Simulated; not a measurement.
# Nb3B2: properties of a relaxed candidate, part 2 of 3

Aim: for this structure of Nb3B2, see whether it has a gap, which orbitals make up the states near it and how charge is shared, tighten the relaxation and test it by its phonons.

DFT PBE, scalar-relativistic, plane waves, PAW. Earlier steps stand in the parts before.

## 5. Relaxing to 0.001 eV/Å, on the response runs' mesh and smearing

input.yaml reads:

```yaml
crystal:
  lattice:
    - [6.2159435845, 0.0, 0.0]
    - [0.0, 6.2159435845, 0.0]
    - [0.0, 0.0, 3.2997309163]
  atoms:
    - { symbol: Nb, position: [0.0, 0.0, 0.0] }
    - { symbol: Nb, position: [0.5, 0.5, 0.0] }
    - { symbol: Nb, position: [0.8216991158, 0.3216991158, 0.5] }
    - { symbol: Nb, position: [0.6783008842, 0.8216991158, 0.5] }
    - { symbol: Nb, position: [0.3216991158, 0.1783008842, 0.5] }
    - { symbol: Nb, position: [0.1783008842, 0.6783008842, 0.5] }
    - { symbol: B, position: [0.6053866687, 0.1053866687, 0.0] }
    - { symbol: B, position: [0.8946133313, 0.6053866687, 0.0] }
    - { symbol: B, position: [0.1053866687, 0.3946133313, 0.0] }
    - { symbol: B, position: [0.3946133313, 0.8946133313, 0.0] }
basis:
  ecutwfc: 420
kpoints:
  mp_grid: { grid: [6, 6, 12] }
hamiltonian:
  xc: pbe
scf:
  occupations: { method: fermi_dirac, width: 0.15 }
output:
  forces: true
  stress: true
  eigenvalues: true
  write_density: true
  write_potential: true
  elf: true
  volumetric_format: npy
relax:
  adjacent_minimum: "off"
  f_tol: 0.001
  max_steps: 60
  cell: { stress_tol: 0.01 }
```

On the command line:

```
> dft run input.yaml --threads 1 --pin off --max-ram 2560MiB --backend cpu --events-out ev --progress --plain --runs-dir out
```

The log of the run:

```text
Warning: RAYON_NUM_THREADS=1 ignored (pool sized by the plan → 1); use --threads N
band count auto-derived: 56 (N_el = 90.0; filled up to band 45; 55 by the electrons, moments and atoms)
Engine: dft, x86_64-unknown-linux-gnu
Pseudopotentials: kind: paw
Pseudopotential: Nb, paw, valence charge 13, recommended cutoff 420 eV (normal), Nb.paw
Pseudopotential: B, paw, valence charge 3, recommended cutoff 420 eV (normal), B.paw
Functional definition: PBE
  parameter kappa = 0.804
  parameter beta = 0.06672455060314922
  exchange = pbe_x(kappa = kappa, mu = beta*pi^2/3)
  correlation = pbe_c(beta = beta)
Crystal: 10 atoms, lattice volume = 127.495 Å³
Basis set: ecut = 420 eV, 2519 PW (Γ), exchange–correlation on 90×90×48 points (8 copies of the dense FFT grid, shifted against one another)
Bands: 56, of which v1, the nominal top of the filled ones, is band 45 counted from 1 (44 counted from 0)
Symmetry: 16 space group operations
Space group: P4/mbm (ITA 127), of the structure as read, at distance tolerance 5.0e-5 Å
k-points: 70 of 432
Non-local potential: Nb, projectors of the file, l = 0: 3, l = 1: 2, l = 2: 2, l = 3: 1
Non-local potential: B, projectors of the file, l = 0: 2, l = 1: 2, l = 2: 1
PAW form: soft (Blöchl's): semilocal exchange-correlation on the pseudo side does not see the compensation charge
PAW one-centre angular grid: Nb, 590 points (default); XC on 64 Gauss nodes
PAW one-centre angular grid: B, 110 points (default); XC on 64 Gauss nodes
Initial density: superposition of atomic densities (neutral atoms: chi_scale 0, normalization atom), corrected by the library's trained network
Initial wavefunctions: pseudopotential atomic-orbital guess
Functional: x = pbe(κ = 0.804, μ = 0.2195149727645171), c = pbe(β = 0.06672455060314922)
SCF iter   1: F=—  HF=-27944.076418 eV  |F-HF|=—  |Δ(HF+E_count)|=         —  Δρ=3.97e-3  dr2=3.31e-2  ethr=1.77e-3  ⟨swp⟩=4.7  Hψ=14792  notcnv=0
preconditioner: auto → Kerker (q_TF=auto, 2.574 Å⁻¹)  [metal: Δε(μ)=0.019 eV  Ē_g=5.677 eV  σ=0.150 eV  W_gap=0.03  n_scr=38 (ndim 8)  ℏωp=21.3 eV  f_vac=0.000  D(μ)=3.17/eV (n_scr^D=14)]
SCF iter   2: F=—  HF=-27944.070063 eV  |F-HF|=—  |Δ(HF+E_count)|=   6.36e-3  Δρ=2.27e-3  dr2=1.07e-2  ethr=3.68e-5  ⟨swp⟩=1.0  Hψ=4551  notcnv=0
SCF iter   3: F=—  HF=-27944.067783 eV  |F-HF|=—  |Δ(HF+E_count)|=   2.28e-3  Δρ=2.96e-4  dr2=1.64e-4  ethr=1.19e-5  ⟨swp⟩=2.0  Hψ=5249  notcnv=0
SCF iter   4: F=—  HF=-27944.067736 eV  |F-HF|=—  |Δ(HF+E_count)|=   4.66e-5  Δρ=5.68e-5  dr2=3.59e-6  ethr=1.83e-7  ⟨swp⟩=2.0  Hψ=5282  notcnv=0
SCF iter   5: F=—  HF=-27944.067730 eV  |F-HF|=—  |Δ(HF+E_count)|=   6.54e-6  Δρ=8.43e-6  dr2=9.37e-8  ethr=3.99e-9  ⟨swp⟩=2.0  Hψ=5387  notcnv=0
SCF iter   6: F=-27944.067730 eV  HF=-27944.067730 eV  |F-HF|=4.00e-11  |Δ(HF+E_count)|=   1.38e-8  Δρ=1.93e-6  dr2=3.05e-9  ethr=1.04e-10  ⟨swp⟩=6.4  Hψ=23893  notcnv=0
SCF 1 converged in 6 iterations: F = -27944.067730 eV  dr2 = 3.05e-9
relax step   1: F+E_penalty+E_count = -27944.06772966 eV  Δ(F+E_penalty+E_count) = +0.000e0 eV  max|allowed force component| = 6.090e-3 eV/Å  Δτ_max = 0.0000 Å  P = +0.075 GPa  Ω = 127.495 Å³  (6 SCF iters, dr2 threshold 1.00e-7 eV, accepted)
Crystal: 10 atoms, lattice volume = 127.603 Å³
Initial density: handed on by an earlier stage of this run
Initial wavefunctions: those handed on with the density
iter 1 solved again at ethr=3.16e-8 eV; its pass at ethr=3.10e-3 eV (dr2=2.84e-5 eV) is discarded
SCF iter   1: F=—  HF=-27944.067666 eV  |F-HF|=—  |Δ(HF+E_count)|=         —  Δρ=1.20e-4  dr2=2.65e-5  ethr=3.16e-8  ⟨swp⟩=2.0  Hψ=16264  notcnv=0
preconditioner: auto → Kerker (q_TF=auto, 2.574 Å⁻¹)  [metal: Δε(μ)=0.015 eV  Ē_g=5.651 eV  σ=0.150 eV  W_gap=0.02  n_scr=38 (ndim 8)  ℏωp=21.3 eV  f_vac=0.000  D(μ)=3.13/eV (n_scr^D=14)]
SCF iter   2: F=—  HF=-27944.067654 eV  |F-HF|=—  |Δ(HF+E_count)|=   1.23e-5  Δρ=6.45e-5  dr2=6.95e-6  ethr=2.94e-8  ⟨swp⟩=2.1  Hψ=4616  notcnv=0
SCF iter   3: F=—  HF=-27944.067652 eV  |F-HF|=—  |Δ(HF+E_count)|=   1.71e-6  Δρ=9.43e-6  dr2=1.48e-7  ethr=7.72e-9  ⟨swp⟩=2.0  Hψ=5281  notcnv=0
iter 4 did not close the SCF: its close was put off for the readings that it lacked (scf_convergence_deferred on its scf_iter line)
SCF iter   4: F=-27944.067652 eV  HF=-27944.067652 eV  |F-HF|=2.22e-9  |Δ(HF+E_count)|=   3.88e-8  Δρ=1.75e-6  dr2=4.29e-9  ethr=1.64e-10  ⟨swp⟩=2.0  Hψ=5289  notcnv=0
iter 5 did not close the SCF: its close was put off for the readings that it lacked (scf_convergence_deferred on its scf_iter line)
SCF iter   5: F=-27944.067652 eV  HF=-27944.067652 eV  |F-HF|=6.91e-11  |Δ(HF+E_count)|=   1.11e-9  Δρ=3.12e-7  dr2=1.31e-10  ethr=4.76e-12  ⟨swp⟩=2.0  Hψ=5421  notcnv=0
SCF iter   6: F=-27944.067652 eV  HF=-27944.067652 eV  |F-HF|=0.00e0  |Δ(HF+E_count)|=  4.37e-11  Δρ=6.59e-8  dr2=5.07e-12  ethr=1.00e-12  ⟨swp⟩=4.5  Hψ=16830  notcnv=0
SCF 2 converged in 6 iterations: F = -27944.067652 eV  dr2 = 5.07e-12
relax step   2: F+E_penalty+E_count = -27944.06765207 eV  Δ(F+E_penalty+E_count) = +7.759e-5 eV  max|allowed force component| = 3.952e-3 eV/Å  Δτ_max = 0.0004 Å  P = -0.124 GPa  Ω = 127.603 Å³  energy of the carried Pulay correction = -6.766e-5 eV  (6 SCF iters, dr2 threshold 3.71e-8 eV, rejected (line search))
Crystal: 10 atoms, lattice volume = 127.540 Å³
iter 1 solved again at ethr=1.29e-8 eV; its pass at ethr=3.10e-3 eV (dr2=1.16e-5 eV) is discarded
SCF iter   1: F=—  HF=-27944.067739 eV  |F-HF|=—  |Δ(HF+E_count)|=         —  Δρ=7.25e-5  dr2=1.09e-5  ethr=1.29e-8  ⟨swp⟩=2.0  Hψ=16264  notcnv=0
preconditioner: auto → Kerker (q_TF=auto, 2.574 Å⁻¹)  [metal: Δε(μ)=0.015 eV  Ē_g=5.655 eV  σ=0.150 eV  W_gap=0.03  n_scr=38 (ndim 8)  ℏωp=21.3 eV  f_vac=0.000  D(μ)=3.13/eV (n_scr^D=14)]
SCF iter   2: F=—  HF=-27944.067729 eV  |F-HF|=—  |Δ(HF+E_count)|=   9.52e-6  Δρ=3.74e-5  dr2=2.72e-6  ethr=1.21e-8  ⟨swp⟩=2.1  Hψ=4603  notcnv=0
SCF iter   3: F=—  HF=-27944.067729 eV  |F-HF|=—  |Δ(HF+E_count)|=   4.73e-7  Δρ=5.79e-6  dr2=6.35e-8  ethr=3.02e-9  ⟨swp⟩=2.0  Hψ=5275  notcnv=0
SCF iter   4: F=—  HF=-27944.067729 eV  |F-HF|=—  |Δ(HF+E_count)|=   1.75e-8  Δρ=1.07e-6  dr2=1.71e-9  ethr=7.05e-11  ⟨swp⟩=2.0  Hψ=5279  notcnv=0
SCF iter   5: F=—  HF=-27944.067729 eV  |F-HF|=—  |Δ(HF+E_count)|=  4.69e-10  Δρ=1.88e-7  dr2=5.70e-11  ethr=1.90e-12  ⟨swp⟩=2.0  Hψ=5375  notcnv=0
SCF iter   6: F=-27944.067729 eV  HF=-27944.067729 eV  |F-HF|=0.00e0  |Δ(HF+E_count)|=  2.91e-11  Δρ=3.11e-8  dr2=1.14e-12  ethr=1.00e-12  ⟨swp⟩=5.1  Hψ=15327  notcnv=0
SCF 3 converged in 6 iterations: F = -27944.067729 eV  dr2 = 1.14e-12
relax step   3: F+E_penalty+E_count = -27944.06772868 eV  Δ(F+E_penalty+E_count) = +9.815e-7 eV  max|allowed force component| = 2.902e-3 eV/Å  Δτ_max = 0.0005 Å  P = -0.009 GPa  Ω = 127.540 Å³  energy of the carried Pulay correction = -2.823e-5 eV  (6 SCF iters, accepted)
Crystal: 10 atoms, lattice volume = 127.538 Å³
iter 1 solved again at ethr=2.60e-9 eV; its pass at ethr=3.10e-3 eV (dr2=2.34e-6 eV) is discarded
SCF iter   1: F=—  HF=-27944.067741 eV  |F-HF|=—  |Δ(HF+E_count)|=         —  Δρ=3.03e-5  dr2=2.34e-6  ethr=2.60e-9  ⟨swp⟩=1.2  Hψ=13282  notcnv=0
SCF iter   2: F=—  HF=-27944.067733 eV  |F-HF|=—  |Δ(HF+E_count)|=   7.94e-6  Δρ=1.81e-5  dr2=8.30e-7  ethr=2.60e-9  ⟨swp⟩=1.3  Hψ=4002  notcnv=0
SCF iter   3: F=—  HF=-27944.067732 eV  |F-HF|=—  |Δ(HF+E_count)|=   2.72e-7  Δρ=1.74e-6  dr2=4.23e-9  ethr=9.23e-10  ⟨swp⟩=2.0  Hψ=5321  notcnv=0
iter 4 did not close the SCF: its close was put off for the readings that it lacked (scf_convergence_deferred on its scf_iter line)
SCF iter   4: F=-27944.067732 eV  HF=-27944.067732 eV  |F-HF|=5.09e-11  |Δ(HF+E_count)|=  9.02e-10  Δρ=4.09e-7  dr2=1.73e-10  ethr=4.70e-12  ⟨swp⟩=2.0  Hψ=5437  notcnv=0
iter 5 did not close the SCF: its close was put off for the readings that it lacked (scf_convergence_deferred on its scf_iter line)
SCF iter   5: F=-27944.067732 eV  HF=-27944.067732 eV  |F-HF|=7.28e-12  |Δ(HF+E_count)|=  7.28e-12  Δρ=5.69e-8  dr2=3.03e-12  ethr=1.00e-12  ⟨swp⟩=1.0  Hψ=3920  notcnv=0
SCF iter   6: F=-27944.067732 eV  HF=-27944.067732 eV  |F-HF|=3.64e-12  |Δ(HF+E_count)|=  7.28e-12  Δρ=9.29e-9  dr2=7.70e-14  ethr=1.00e-12  ⟨swp⟩=3.6  Hψ=14393  notcnv=0
SCF 4 converged in 6 iterations: F = -27944.067732 eV  dr2 = 7.70e-14
relax step   4: F+E_penalty+E_count = -27944.06773234 eV  Δ(F+E_penalty+E_count) = -3.665e-6 eV  max|allowed force component| = 5.361e-4 eV/Å  Δτ_max = 0.0002 Å  P = -0.004 GPa  Ω = 127.538 Å³  energy of the carried Pulay correction = -2.696e-5 eV  (6 SCF iters, accepted)
Initial wavefunctions: pseudopotential atomic-orbital guess (no wavefunctions were taken with the density)
iter 1 solved again at ethr=8.31e-9 eV; its pass at ethr=3.10e-3 eV (dr2=7.47e-6 eV) is discarded
SCF iter   1: F=—  HF=-27944.067765 eV  |F-HF|=—  |Δ(HF+E_count)|=         —  Δρ=8.79e-7  dr2=1.37e-10  ethr=8.31e-9  ⟨swp⟩=3.3  Hψ=26110  notcnv=0
eigensolver tolerance schedule: the retry pair's looser diagonalisation over-reported the residual by 54442.61 of it (diagonalisation noise at 0.17 of the residual, at the tolerance the schedule requests for it); recorded, not acted on — ethr = c·dr2/N_el stays at c = 1.0e-1
SCF iter   2: F=—  HF=-27944.067758 eV  |F-HF|=—  |Δ(HF+E_count)|=   7.48e-6  Δρ=4.31e-7  dr2=2.54e-11  ethr=1.00e-12  ⟨swp⟩=2.7  Hψ=7568  notcnv=0
iter 3 did not close the SCF: its close was put off for the readings that it lacked (scf_convergence_deferred on its scf_iter line)
SCF iter   3: F=-27944.067758 eV  HF=-27944.067758 eV  |F-HF|=1.09e-11  |Δ(HF+E_count)|=  1.20e-10  Δρ=1.26e-7  dr2=2.48e-12  ethr=1.00e-12  ⟨swp⟩=1.0  Hψ=3920  notcnv=0
iter 4 did not close the SCF: its close was put off for the readings that it lacked (scf_convergence_deferred on its scf_iter line)
SCF iter   4: F=-27944.067758 eV  HF=-27944.067758 eV  |F-HF|=0.00e0  |Δ(HF+E_count)|=  1.46e-11  Δρ=6.36e-9  dr2=2.71e-14  ethr=1.00e-12  ⟨swp⟩=1.0  Hψ=3920  notcnv=0
iter 5 did not close the SCF: its close was put off for the readings that it lacked (scf_convergence_deferred on its scf_iter line)
SCF iter   5: F=-27944.067758 eV  HF=-27944.067758 eV  |F-HF|=7.28e-12  |Δ(HF+E_count)|=  7.28e-12  Δρ=1.32e-9  dr2=2.24e-15  ethr=1.00e-12  ⟨swp⟩=1.0  Hψ=3920  notcnv=0
iter 6 did not close the SCF: its close was put off for the readings that it lacked (scf_convergence_deferred on its scf_iter line)
SCF iter   6: F=-27944.067758 eV  HF=-27944.067758 eV  |F-HF|=3.64e-12  |Δ(HF+E_count)|=  3.64e-12  Δρ=3.78e-10  dr2=6.13e-17  ethr=1.00e-12  ⟨swp⟩=1.0  Hψ=3920  notcnv=0
SCF iter   7: F=-27944.067758 eV  HF=-27944.067758 eV  |F-HF|=0.00e0  |Δ(HF+E_count)|=  3.64e-12  Δρ=1.56e-10  dr2=1.69e-17  ethr=1.00e-12  ⟨swp⟩=1.8  Hψ=8496  notcnv=0
SCF 5 converged in 7 iterations: F = -27944.067758 eV  dr2 = 1.69e-17
relax step   5: F+E_penalty+E_count = -27944.06775801 eV  Δ(F+E_penalty+E_count) = -2.567e-5 eV  max|allowed force component| = 5.358e-4 eV/Å  Δτ_max = 0.0000 Å  P = -0.003 GPa  Ω = 127.538 Å³  stress off target by 4.79e-3 GPa  SCF on the basis re-selected at this cell (its energy is not comparable with the rows above)  (7 SCF iters)
basis re-selected at this cell: Δ(F+E_penalty+E_count) = -2.567e-5 eV, ΔP = +0.000 GPa vs the last step (what re-selecting the basis moved, of the pressure what is left beyond the Pulay correction that the steps carried, after the strain that the cell walked since its last selection, with what the two solves' SCF thresholds leave and, on support functions, any second-order correction that the steps lacked; it is no measure of the basis error at this ecutwfc). This SCF's stress stands 4.79e-3 GPa from its target on what of the cell is left free (relax.cell.stress_tol is 1.00e-2 GPa) and its largest allowed force component is 5.36e-4 eV/Å (relax.f_tol is 1.00e-3 eV/Å): within both
SCF converged after 7 iterations
Free energy (F): -27944.067758 eV
Harris-Foulkes:  -27944.067758 eV  (|F-HF|=0.00e0)
Internal energy: -27943.828756 eV  (E = F + TS)
E sigma→0 (E₀):  -27943.948257 eV
Entropy (-TS):   -0.239002 eV (-23.900 meV/atom)
Fermi energy:    17.574367 eV
--- Per-component energies (eV) ---
  E_band       = -313.088482
  E_kinetic    = 2564.294662
  E_local      = -4236.185006  (includes V_loc(G=0)·N_el)
  E_nonlocal   = 757.022900
  E_hartree    = 1346.453578
  E_xc         = -1187.085239
  E_vxc        = -1437.589700  (∫ρ·V_xc dr)
  E_paw        = -18752.741413  (= ΣΔE_a)
  E_vpaw       = -653.538525  (= ΣTr[D̂ρ^β])
  E_aug_tail   = 0.000031  (compensation charges beyond the density's cutoff)
  E_ewald      = -8435.588268
  E_smearing   = -0.239002  (= −TS)
  E_closure    = -0.000000  (closes the sum)
  Σ components = -27944.067758   (vs F -27944.067758, Δ=0.00e0)
--- Forces (eV/Å), atoms counted from 1 ---
  atom   1  Nb    -0.00000000     0.00000000     0.00000000
  atom   2  Nb     0.00000000     0.00000000     0.00000000
  atom   3  Nb    -0.00000926    -0.00000926     0.00000000
  atom   4  Nb     0.00000926    -0.00000926     0.00000000
  atom   5  Nb    -0.00000926     0.00000926    -0.00000000
  atom   6  Nb     0.00000926     0.00000926    -0.00000000
  atom   7  B     -0.00053577    -0.00053577     0.00000000
  atom   8  B      0.00053577    -0.00053577    -0.00000000
  atom   9  B     -0.00053577     0.00053577     0.00000000
  atom  10  B      0.00053577     0.00053577    -0.00000000
  max |Σ_I F_I| component: 6.94e-18 eV/Å
--- Stress (GPa, compression-positive) ---
       -0.004795       0.000000       0.000000
        0.000000      -0.004795      -0.000000
        0.000000      -0.000000      -0.000241
  P = ⅓ Tr σ = -0.0033 GPa (-0.033 kbar)
--- Band table (eV; the first three rows and the last of 70) ---
  k-point 0: bands = ["-37.0595", "-36.9364", "-36.9364", "-36.9290", "-36.6759", "-36.5934", "-13.6283", "-13.6283", "-13.3748", "-13.2664", "-13.1634", "-13.0615", "-13.0615", "-13.0575", "-12.9680", "-12.9680", "-12.9576", "-12.8761", "-12.7344", "-12.7344", "-12.6660", "-12.4066", "-12.3120", "-12.3120", "7.3040", "8.9720", "11.4384", "11.4384", "12.7830", "13.0421", "14.1894", "14.3387", "14.3387", "14.3725", "14.5220", "14.8505", "15.3800", "15.3800", "15.5129", "16.1119", "16.5595", "16.5595", "16.7493", "17.1306", "17.9171", "18.1574", "18.2114", "18.2114", "19.5882", "19.8586", "19.8586", "19.8703", "20.2276", "20.2276", "20.2913", "21.0151"]
  k-point 1: bands = ["-37.0538", "-36.9349", "-36.9349", "-36.9277", "-36.6744", "-36.5966", "-13.6079", "-13.6079", "-13.3715", "-13.2785", "-13.2283", "-13.1295", "-13.1295", "-13.0538", "-12.9772", "-12.9571", "-12.9571", "-12.8739", "-12.6899", "-12.6899", "-12.6134", "-12.4349", "-12.3328", "-12.3328", "7.4066", "8.9523", "11.5119", "11.5119", "12.8188", "13.1229", "14.2499", "14.3461", "14.3461", "14.3610", "14.5885", "14.8561", "15.3335", "15.3335", "15.6062", "15.9149", "16.0085", "16.3490", "16.3490", "17.4911", "17.9070", "18.5063", "18.5063", "18.5955", "19.1887", "19.1887", "19.9509", "20.0868", "20.2833", "20.6812", "20.6812", "20.8707"]
  k-point 2: bands = ["-37.0377", "-36.9310", "-36.9310", "-36.9239", "-36.6705", "-36.6060", "-13.5488", "-13.5488", "-13.3666", "-13.3625", "-13.3066", "-13.2597", "-13.2597", "-13.0495", "-13.0303", "-12.9421", "-12.9421", "-12.8682", "-12.6083", "-12.6083", "-12.5105", "-12.5081", "-12.3938", "-12.3938", "7.7005", "8.8816", "11.7071", "11.7071", "12.9729", "13.2668", "14.3047", "14.3047", "14.3057", "14.4181", "14.5740", "14.7527", "15.2684", "15.2684", "15.3195", "15.8698", "16.0196", "16.0240", "16.0240", "16.8177", "18.4573", "18.4573", "18.7173", "18.9922", "18.9922", "19.4720", "20.1561", "20.3096", "20.3330", "20.3330", "20.3850", "20.8910"]
  k-point 69: bands = ["-36.9340", "-36.9340", "-36.9155", "-36.9155", "-36.6551", "-36.6551", "-13.6555", "-13.6555", "-13.5342", "-13.5342", "-13.2451", "-13.2451", "-13.1747", "-13.1747", "-12.9977", "-12.9977", "-12.9095", "-12.9095", "-12.8513", "-12.8513", "-12.4499", "-12.4499", "-12.4228", "-12.4228", "9.1583", "9.1583", "11.2668", "11.2668", "12.8114", "12.8114", "13.9811", "13.9811", "14.7104", "14.7104", "15.2490", "15.2490", "15.7145", "15.7145", "15.7802", "15.7802", "15.7877", "15.7877", "16.0226", "16.0226", "16.6229", "16.6229", "20.0268", "20.0268", "20.7024", "20.7024", "20.9377", "20.9377", "21.0327", "21.0327", "21.3712", "21.3712"]
--- Relaxed structure (4 steps of the walk, 3 accepted, 1 SCFs on fresh bases) ---
  F+E_penalty+E_count = -27944.06775801 eV   max|allowed force component| = 5.358e-4 eV/Å   (the final SCF, on the basis selected at the relaxed cell)
  cell:  # Å, volume = 127.5381 Å³
    - [6.21620816678269, -1.4866087422869658e-35, -7.897602344939159e-36]
    - [-1.4866087422869658e-35, 6.21620816678269, 1.4866087422869658e-35]
    - [-3.945827232737643e-36, 7.891655966116274e-36, 3.300567945166631]
  atoms:
    - { symbol: Nb, position: [-8.72113909776353e-22, 1.3081708646645233e-21, 2.8085661615936883e-36] }
    - { symbol: Nb, position: [0.49999999999999994, 0.49999999999999994, -3.6908979742376127e-37] }
    - { symbol: Nb, position: [0.8216548370510166, 0.3216548370510166, 0.5] }
    - { symbol: Nb, position: [0.6783451629489834, 0.8216548370510166, 0.5] }
    - { symbol: Nb, position: [0.3216548370510166, 0.17834516294898337, 0.5] }
    - { symbol: Nb, position: [0.17834516294898337, 0.6783451629489834, 0.5] }
    - { symbol: B, position: [0.6053063201078556, 0.10530632010785557, -2.7203907069184482e-36] }
    - { symbol: B, position: [0.8946936798921442, 0.6053063201078556, -1.352449210727709e-36] }
    - { symbol: B, position: [0.10530632010785557, 0.3946936798921444, -2.4924145365315268e-36] }
    - { symbol: B, position: [0.3946936798921444, 0.8946936798921442, 2.7514470378276265e-36] }
```

It took 88 s on 1 thread of Intel Xeon 6975P-C (Granite Rapids), shared host; peak memory 0.68 GiB.

The steps of the relaxation:

```csv
step,E - E(step 1) (eV/cell),largest force component (eV/Å),pressure (GPa),volume (Å³)
1,0.0000,0.0061,0.07,127.49
2,0.0001,0.0040,-0.12,127.60
3,0.0000,0.0029,-0.01,127.54
4,0.0000,0.0005,0.00,127.54
5,0.0000,0.0005,0.00,127.54
```

Step 1 is the start. Step 5 repeats the geometry before it on a plane-wave basis chosen anew for that cell, so its energy need not be comparable with the rows above. Step 2 was tried and not accepted.

|  | before | after | change |
| --- | --- | --- | --- |
| a (Å) | 6.216 | 6.216 | 0.0 % |
| b (Å) | 6.216 | 6.216 | 0.0 % |
| c (Å) | 3.300 | 3.301 | 0.0 % |
| volume (Å³/atom) | 12.75 | 12.75 | 0.0 % |
| shortest distance (Å) | 1.853 | 1.852 | -0.1 % |
| space group (0.01 Å) | P4/mbm | P4/mbm | same |

The run keeps the 16 symmetry operations of the start, so it could not have lowered the symmetry.

Density in a lattice plane of the grid's cell (edges 6.22 and 6.22 Å, at 0.000 of the third edge), which holds Nb and B.

Values in e/Å³, 12 rows by 12 columns:
```
4.07 2.14 0.38 0.43 0.64 0.43 0.64 0.38 0.28 0.25 0.39 2.14
0.55 0.39 0.27 0.38 0.64 0.64 0.52 0.28 0.21 0.22 0.27 0.38
0.34 0.25 0.22 0.27 0.38 0.43 0.34 0.25 0.22 0.27 0.38 0.43
0.52 0.28 0.21 0.22 0.27 0.38 0.55 0.39 0.27 0.38 0.64 0.64
0.64 0.38 0.28 0.25 0.39 2.14 4.07 2.14 0.38 0.43 0.64 0.43
0.67 0.64 0.52 0.34 0.55 4.07 4.29 4.07 0.55 0.34 0.52 0.64
0.64 0.43 0.64 0.43 0.38 2.14 4.07 2.14 0.39 0.25 0.28 0.38
0.52 0.64 0.64 0.38 0.27 0.39 0.55 0.38 0.27 0.22 0.21 0.28
0.34 0.43 0.38 0.27 0.22 0.25 0.34 0.43 0.38 0.27 0.22 0.25
0.55 0.38 0.27 0.22 0.21 0.28 0.52 0.64 0.64 0.38 0.27 0.39
4.07 2.14 0.39 0.25 0.28 0.38 0.64 0.43 0.64 0.43 0.38 2.14
4.29 4.07 0.55 0.34 0.52 0.64 0.67 0.64 0.52 0.34 0.55 4.07
```
Columns run along the first of these edges and rows up along the second, over one cell in 12 and 12 even steps from the bottom left corner. Atoms in the plane (fractional): Nb at (1.00, 0.00), Nb at (0.50, 0.50), B at (0.61, 0.11), B at (0.89, 0.61), B at (0.11, 0.39), B at (0.39, 0.89).

ELF in the same plane.

Ten even steps from '0' (0.00) to '9' (0.80):
```
689513885226988777532698
997325872002776555532368
333236884114875433443222
223356888778875434566532
765445688988765445688988
875434566532223356888778
875433443222333236884114
776555532368997325872002
988777532698689513885226
997788732794049723788779
962258831598689623577788
720027852379986323555567
841148863233322234433457
887788865332223566543457
788988654456788988654456
223566543457887788865332
322234433457841148863233
986323555567720027852379
689623577788962258831598
049723788779997788732794
```
Columns run along the first of these edges and rows up along the second, over one cell in 24 and 20 even steps from the bottom left corner. Atoms in the plane (fractional): Nb at (1.00, 0.00), Nb at (0.50, 0.50), B at (0.61, 0.11), B at (0.89, 0.61), B at (0.11, 0.39), B at (0.39, 0.89).

Both are smooth fields of the valence electrons: close to the nuclei they are not physical.

Outside the cores ELF peaks at 0.80 on the B–B line, 0.9 Å from B; 0.74 on the B–Nb line, 0.8 Å from B; 0.73 beside B, off the lines to its neighbours, 0.9 Å from B.

(Continued in part 3 of 3.)
